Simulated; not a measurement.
# CH₅BSeSi: single points with varied inputs

Aim: run CH₅BSeSi under a spread of inputs, and see what each costs and gives.

Program: an electronic-structure code, Gaussian basis. Level of theory: the settings change from run to run. These are calculated values, not measurements.

### 1 The relaxed structure

An earlier PBE0-D4 in a triple-zeta def2 set relaxation fixed the geometry.

SMILES `[SeH][SiH]1BC1`, 9 atoms, charge 0, spin multiplicity 1.

Atoms are counted from 1 here; the program's logs count them from 0.

Bond lengths: Se1–Si2 2.267 Å, Se1–H5 1.468 Å, Si2–B3 1.886 Å, Si2–C4 2.093 Å, Si2–H6 1.479 Å, B3–C4 1.477 Å, B3–H7 1.187 Å, C4–H8 1.093 Å, C4–H9 1.090 Å. Angles: Si2–Se1–H5 93.1°, Se1–Si2–B3 124.5°, Se1–Si2–C4 130.0°, Se1–Si2–H6 108.4°, B3–Si2–C4 43.2°, B3–Si2–H6 126.9°, C4–Si2–H6 99.4°, Si2–B3–C4 75.9°, Si2–B3–H7 137.2°, C4–B3–H7 130.8°, Si2–C4–B3 60.9°, Si2–C4–H8 82.3°, Si2–C4–H9 143.8°, B3–C4–H8 125.9°, B3–C4–H9 122.8°, H8–C4–H9 110.4°.

### 2 PBE-QIDH/aug-cc-pVTZ

in.yaml

```yaml
crystal:
  periodic: [false, false, false]
  atoms:
    - {symbol: Se, position_ang: [-1.457503, 0.108085, 2.170587]}
    - {symbol: Si, position_ang: [-0.664214, 0.352629, 0.061003]}
    - {symbol: B, position_ang: [1.037470, 1.045266, -0.366710]}
    - {symbol: C, position_ang: [1.101501, -0.363578, -0.804133]}
    - {symbol: H, position_ang: [-2.501754, -0.836923, 1.754680]}
    - {symbol: H, position_ang: [-1.647740, -0.228356, -0.878101]}
    - {symbol: H, position_ang: [1.852989, 1.732678, 0.153570]}
    - {symbol: H, position_ang: [0.396553, -0.859299, -1.476960]}
    - {symbol: H, position_ang: [1.971198, -0.996702, -0.631137]}
basis:
  gaussian: {orbitals: aug-cc-pVTZ}
hamiltonian: {xc: {name: PBE-QIDH}}
output: {forces: true}
```

Run with:

```sh
dft run in.yaml --threads 4 --pin off --events-out ev --progress --plain --max-ram 10444MiB
```

Log (excerpt; [...] marks lines left out):

```text
Functional definition: PBE-QIDH
  name "PBE-QIDH"
  cite "Brémond, Sancho-García, Pérez-Jiménez & Adamo, J. Chem. Phys. 141, 031101 (2014) doi:10.1063/1.4890314"
  cite "Perdew, Burke & Ernzerhof, Phys. Rev. Lett. 77, 3865 (1996) doi:10.1103/PhysRevLett.77.3865"
[...]
1808 factors; integrals over basis functions are off by at most 9.8e-4 eV
[...]
mean field -74991.53945572 eV, -2755.8882439064 hartree, gradient 9.9e-6 eV, S^2 0.000000; 0 other end points of the search recorded, 0 dependent functions left out
16 core orbitals not correlated: weight in the atoms' cores, before any rotation towards them, 1.000 or more for the frozen orbitals, at most 0.000 for the correlated occupied ones
reference -74991.53947630 eV, -2755.8882446629 hartree; 16, 16 occupied and 284, 284 virtual orbitals, 1808 factors
second order -19.55464952 eV of doubles, -0.00000000 eV of singles
[...]
Total energy: -74998.05769281 eV, -2756.1277847014 hartree
Atom 0 at    -1.457503     0.108085     2.170587 Å, force    -0.157645    -0.151388    -0.164722 eV/Å
Atom 1 at    -0.664214     0.352629     0.061003 Å, force    -0.087183    -0.098067     0.017552 eV/Å
Atom 2 at     1.037470     1.045266    -0.366710 Å, force     0.083547     0.111886     0.032440 eV/Å
Atom 3 at     1.101501    -0.363578    -0.804133 Å, force     0.054509    -0.202720    -0.061093 eV/Å
Atom 4 at    -2.501754    -0.836923     1.754680 Å, force     0.190323     0.169082     0.068049 eV/Å
Atom 5 at    -1.647740    -0.228356    -0.878101 Å, force     0.067006     0.049636     0.075919 eV/Å
Atom 6 at     1.852989     1.732678     0.153570 Å, force    -0.088558    -0.088882    -0.052695 eV/Å
Atom 7 at     0.396553    -0.859299    -1.476960 Å, force     0.075405     0.101652     0.097532 eV/Å
Atom 8 at     1.971198    -0.996702    -0.631137 Å, force    -0.137404     0.108800    -0.012982 eV/Å
Dipole moment:    -0.202654    -0.250493    -0.105163 e Å
```

Run time: 17 s. Hardware: 4 threads, shared host; peak memory 1.4 GiB.

Largest force 0.274 eV/Å, dipole 1.63 D.

### 3 PBE0/cc-pVTZ-DK

This run has D3(BJ) with three-body dispersion.

Edit in.yaml of step 2 so:

```diff
@@ -13,4 +13,4 @@
 basis:
-  gaussian: {orbitals: aug-cc-pVTZ}
-hamiltonian: {xc: {name: PBE-QIDH}}
+  gaussian: {orbitals: cc-pVTZ-DK}
+hamiltonian: {xc: {name: PBE0}, dispersion: d3bjatm}
 output: {forces: true}
```

Same command.

Log (excerpt; [...] marks lines left out):

```text
Functional definition: PBE0
  name "PBE0"
  cite "Adamo & Barone, J. Chem. Phys. 110, 6158 (1999) doi:10.1063/1.478522"
  cite "Perdew, Burke & Ernzerhof, Phys. Rev. Lett. 77, 3865 (1996) doi:10.1103/PhysRevLett.77.3865"
  parent pbe
[...]
1392 factors; their error is unknown
[...]
mean field -75796.88385304 eV, -2785.4841046260 hartree, gradient 5.3e-5 eV, S^2 0.000000; 0 other end points of the search recorded, 0 dependent functions left out
[...]
reference -75796.88388375 eV, -2785.4841057546 hartree; 32, 32 occupied and 175, 175 virtual orbitals, 1392 factors
Total energy: -75797.07233230 eV, -2785.4910311111 hartree
Relativity: scalar
Atom 0 at    -1.457503     0.108085     2.170587 Å, force    -0.036360    -0.026103     0.039048 eV/Å
Atom 1 at    -0.664214     0.352629     0.061003 Å, force    -0.078365     0.024592     0.030540 eV/Å
Atom 2 at     1.037470     1.045266    -0.366710 Å, force     0.080868     0.010468    -0.013131 eV/Å
Atom 3 at     1.101501    -0.363578    -0.804133 Å, force     0.041207    -0.032031    -0.036906 eV/Å
Atom 4 at    -2.501754    -0.836923     1.754680 Å, force     0.035185     0.028776    -0.004004 eV/Å
Atom 5 at    -1.647740    -0.228356    -0.878101 Å, force    -0.021307    -0.020450    -0.022818 eV/Å
Atom 6 at     1.852989     1.732678     0.153570 Å, force    -0.025621    -0.013909    -0.005429 eV/Å
Atom 7 at     0.396553    -0.859299    -1.476960 Å, force     0.024241     0.013812     0.015478 eV/Å
Atom 8 at     1.971198    -0.996702    -0.631137 Å, force    -0.019847     0.014844    -0.002779 eV/Å
Dipole moment:    -0.195155    -0.260018    -0.094796 e Å
```

It took 2 s on 4 threads, shared host; peak memory 0.62 GiB.

Largest force 0.088 eV/Å, dipole 1.63 D.

### 4 PBEsol/def2-mTZVPP

This run has density fitting with cc-pVTZ-jkfit.

Edit in.yaml of step 3 so:

```diff
@@ -13,4 +13,4 @@
 basis:
-  gaussian: {orbitals: cc-pVTZ-DK}
-hamiltonian: {xc: {name: PBE0}, dispersion: d3bjatm}
+  gaussian: {orbitals: def2-mTZVPP, fitting: {mean_field: cc-pVTZ-jkfit}}
+hamiltonian: {xc: {name: PBEsol}}
 output: {forces: true}
```

Same command.

Log (excerpt; [...] marks lines left out):

```text
Functional definition: PBEsol
  name "PBEsol"
  cite "Perdew et al., Phys. Rev. Lett. 100, 136406 (2008) doi:10.1103/PhysRevLett.100.136406"
  cite "Perdew, Burke & Ernzerhof, Phys. Rev. Lett. 77, 3865 (1996) doi:10.1103/PhysRevLett.77.3865"
  parent pbesol
[...]
636 factors; integrals over basis functions are off by at most 2.8e-1 eV
[...]
mean field -74938.03396316 eV, -2753.9219533225 hartree, gradient 4.6e-5 eV, S^2 0.000000; 0 other end points of the search recorded, 0 dependent functions left out
[...]
reference -74938.03400554 eV, -2753.9219548798 hartree; 32, 32 occupied and 94, 94 virtual orbitals, 636 factors
Total energy: -74938.03400554 eV, -2753.9219548798 hartree
Atom 0 at    -1.457503     0.108085     2.170587 Å, force     0.111354     0.128164     0.220682 eV/Å
Atom 1 at    -0.664214     0.352629     0.061003 Å, force    -0.044452     0.186228     0.111655 eV/Å
Atom 2 at     1.037470     1.045266    -0.366710 Å, force    -0.034596     0.014468    -0.094492 eV/Å
Atom 3 at     1.101501    -0.363578    -0.804133 Å, force     0.017346     0.247150     0.040836 eV/Å
Atom 4 at    -2.501754    -0.836923     1.754680 Å, force    -0.167774    -0.153964    -0.078125 eV/Å
Atom 5 at    -1.647740    -0.228356    -0.878101 Å, force    -0.131540    -0.115910    -0.153234 eV/Å
Atom 6 at     1.852989     1.732678     0.153570 Å, force     0.164979     0.141858     0.127456 eV/Å
Atom 7 at     0.396553    -0.859299    -1.476960 Å, force    -0.232646    -0.229341    -0.213874 eV/Å
Atom 8 at     1.971198    -0.996702    -0.631137 Å, force     0.317329    -0.218652     0.039098 eV/Å
Dipole moment:    -0.213731    -0.309946    -0.106041 e Å
```

Run time: 0.55 s. Hardware: 4 threads, shared host; peak memory 0.41 GiB.

Largest force 0.390 eV/Å, dipole 1.88 D.

### 5 wB97X/cc-pVTZ

This run has relativity set to none.

Edit in.yaml of step 4 so:

```diff
@@ -13,4 +13,3 @@
 basis:
-  gaussian: {orbitals: def2-mTZVPP, fitting: {mean_field: cc-pVTZ-jkfit}}
-hamiltonian: {xc: {name: PBEsol}}
-output: {forces: true}
+  gaussian: {orbitals: cc-pVTZ}
+hamiltonian: {xc: {name: wB97X}, pseudopotentials: {relativity: none}}
```

The command is unchanged.

Log (excerpt; [...] marks lines left out):

```text
Functional definition: wB97X
  name "wB97X"
  cite "Chai & Head-Gordon, J. Chem. Phys. 128, 084106 (2008) doi:10.1063/1.2834918"
  cite "Becke, J. Chem. Phys. 107, 8554 (1997) doi:10.1063/1.475007"
[...]
  # The coefficients of nought are those of the uniform gas.
[...]
      + exact_x_lr(omega)
[...]
      + integral(e_c_pw_opposite_spin*poly(b97_u_opposite, 1, cos1, cos2, cos3, cos4))
1371 factors; their error is unknown
287 factors; integrals over basis functions are off by at most 1.6e-5 eV
[...]
mean field -75023.25181837 eV, -2757.0536517387 hartree, gradient 5.4e-5 eV, S^2 0.000000; 0 other end points of the search recorded, 0 dependent functions left out
reference -75023.25178435 eV, -2757.0536504885 hartree; 32, 32 occupied and 175, 175 virtual orbitals, 1371 factors
Total energy: -75023.25178435 eV, -2757.0536504885 hartree
```

It took 3.2 s on 4 threads, shared host; peak memory 0.54 GiB.

### 6 LC-wPBE/ANO-RCC-VTZP

Options: atoms shaken by 0.03 Å, high accuracy.

in.yaml

```yaml
crystal:
  periodic: [false, false, false]
  atoms:
    - {symbol: Se, position_ang: [-1.419045, 0.095888, 2.135226]}
    - {symbol: Si, position_ang: [-0.660606, 0.375311, 0.047123]}
    - {symbol: B, position_ang: [1.019417, 0.984774, -0.343550]}
    - {symbol: C, position_ang: [1.105121, -0.371435, -0.815616]}
    - {symbol: H, position_ang: [-2.498015, -0.825273, 1.721808]}
    - {symbol: H, position_ang: [-1.648048, -0.192027, -0.865770]}
    - {symbol: H, position_ang: [1.855697, 1.754085, 0.172548]}
    - {symbol: H, position_ang: [0.392326, -0.835764, -1.524283]}
    - {symbol: H, position_ang: [1.970956, -0.988957, -0.648475]}
basis:
  gaussian: {orbitals: ANO-RCC-VTZP}
hamiltonian: {xc: {name: LC-wPBE}}
accuracy: high
output: {forces: true}
```

The command is unchanged.

Log (excerpt; [...] marks lines left out):

```text
Functional definition: LC-wPBE
  name "LC-wPBE"
  cite "Vydrov & Scuseria, J. Chem. Phys. 125, 234109 (2006) doi:10.1063/1.2409292"
  cite "Heyd & Scuseria, J. Chem. Phys. 120, 7274 (2004) doi:10.1063/1.1668634"
  cite "Ernzerhof & Perdew, J. Chem. Phys. 109, 3313 (1998) doi:10.1063/1.476928"
  cite "Perdew, Burke & Ernzerhof, Phys. Rev. Lett. 77, 3865 (1996) doi:10.1103/PhysRevLett.77.3865"
  parent pbe
[...]
3872 factors; integrals over basis functions are off by at most 4.3e-9 eV
948 factors; integrals over basis functions are off by at most 1.8e-9 eV
[...]
mean field -75798.69951702 eV, -2785.5508290465 hartree, gradient 6.5e-8 eV, S^2 0.000000; 0 other end points of the search recorded, 0 dependent functions left out
[...]
reference -75798.69951702 eV, -2785.5508290465 hartree; 32, 32 occupied and 175, 175 virtual orbitals, 3872 factors
Total energy: -75798.69951702 eV, -2785.5508290465 hartree
Relativity: scalar
Atom 0 at    -1.419045     0.095888     2.135226 Å, force    -0.395395    -0.269165     0.008174 eV/Å
Atom 1 at    -0.660606     0.375311     0.047123 Å, force    -0.522624    -0.517911     0.220514 eV/Å
Atom 2 at     1.019417     0.984774    -0.343550 Å, force     1.728615     2.459586     0.510766 eV/Å
Atom 3 at     1.105121    -0.371435    -0.815616 Å, force    -0.744727    -0.799779    -0.576708 eV/Å
Atom 4 at    -2.498015    -0.825273     1.721808 Å, force     0.356354     0.303776     0.108157 eV/Å
Atom 5 at    -1.648048    -0.192027    -0.865770 Å, force    -0.158647    -0.077203    -0.207413 eV/Å
Atom 6 at     1.855697     1.754085     0.172548 Å, force    -0.839189    -0.963351    -0.455731 eV/Å
Atom 7 at     0.392326    -0.835764    -1.524283 Å, force     0.345302     0.106091     0.411767 eV/Å
Atom 8 at     1.970956    -0.988957    -0.648475 Å, force     0.230312    -0.242043    -0.019525 eV/Å
Dipole moment:    -0.261409    -0.251180    -0.094408 e Å
```

Run time: 1.7 min. Hardware: 4 threads, shared host; peak memory 1.7 GiB.

Largest force 3.049 eV/Å, dipole 1.80 D.

(Continued in part 2 of 2.)
